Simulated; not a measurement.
Program: an electronic-structure code.

Input file:

```yaml
accuracy: low
crystal:
  lattice:
    - [5.24061, 0.0, 0.0]
    - [0.0, 7.84341, 0.0]
    - [-0.001219, 0.0, 9.244402]
  atoms:
    - { symbol: K, position: [0.757482, 0.022242, 0.746425] }
    - { symbol: K, position: [0.757482, 0.477758, 0.746425] }
    - { symbol: K, position: [0.242518, 0.522242, 0.253575] }
    - { symbol: K, position: [0.242518, 0.977758, 0.253575] }
    - { symbol: Cu, position: [0.226902, 0.75, 0.645247] }
    - { symbol: Cu, position: [0.773098, 0.25, 0.354753] }
    - { symbol: P, position: [0.284045, 0.25, 0.57463] }
    - { symbol: P, position: [0.715955, 0.75, 0.42537] }
    - { symbol: C, position: [0.27154, 0.75, 0.90237] }
    - { symbol: C, position: [0.72846, 0.25, 0.09763] }
    - { symbol: O, position: [0.716037, 0.25, 0.963254] }
    - { symbol: O, position: [0.057669, 0.75, 0.828685] }
    - { symbol: O, position: [0.466161, 0.75, 0.81288] }
    - { symbol: O, position: [0.245381, 0.087078, 0.662886] }
    - { symbol: O, position: [0.245381, 0.412922, 0.662886] }
    - { symbol: O, position: [0.88145, 0.75, 0.567723] }
    - { symbol: O, position: [0.576055, 0.25, 0.52209] }
    - { symbol: O, position: [0.423945, 0.75, 0.47791] }
    - { symbol: O, position: [0.11855, 0.25, 0.432277] }
    - { symbol: O, position: [0.754619, 0.587078, 0.337114] }
    - { symbol: O, position: [0.754619, 0.912922, 0.337114] }
    - { symbol: O, position: [0.533839, 0.25, 0.18712] }
    - { symbol: O, position: [0.942331, 0.25, 0.171315] }
    - { symbol: O, position: [0.283963, 0.75, 0.036746] }
basis:
  ecutwfc: 420.0
kpoints:
  mp_grid: { grid: [2, 1, 1] }
hamiltonian:
  xc: pbe
scf:
  occupations: { method: fermi_dirac, width: 0.05 }
  lower_state_search: "off"
md:
  timestep: 1
  n_steps: 400
  ensemble: npt_langevin
  temperature: 700.0
  initial_velocities: maxwell_boltzmann
  seed: 693733
  friction: 0.01
  pressure: 0.0
  fix_cell: [angles]
```

Command:

```bash
$ dft run input.yaml --threads 1 --pin off --max-ram 3072MiB --backend cpu --events-out ev --progress --plain --runs-dir out
```

Task: What happens?

Result: The input was rejected before any iteration.

```
Error: invalid value for `md.fix_cell`: [angles] moves the lengths of a cell of three orthogonal vectors, or of a hexagonal pair and its axis, to one part in 10,000 — type the conventional cell (crystal.reduce_to_primitive: false), its vectors to more digits where they are rounded, or move the angles too (md.fix_cell: [])
```

The PBE dynamics run behind this (24 atoms in its input) lasted 0.1 s of wall time on one thread of Arm Neoverse V1, with a peak memory of 0.097 GiB. The host was shared with other jobs. The program was a development build.
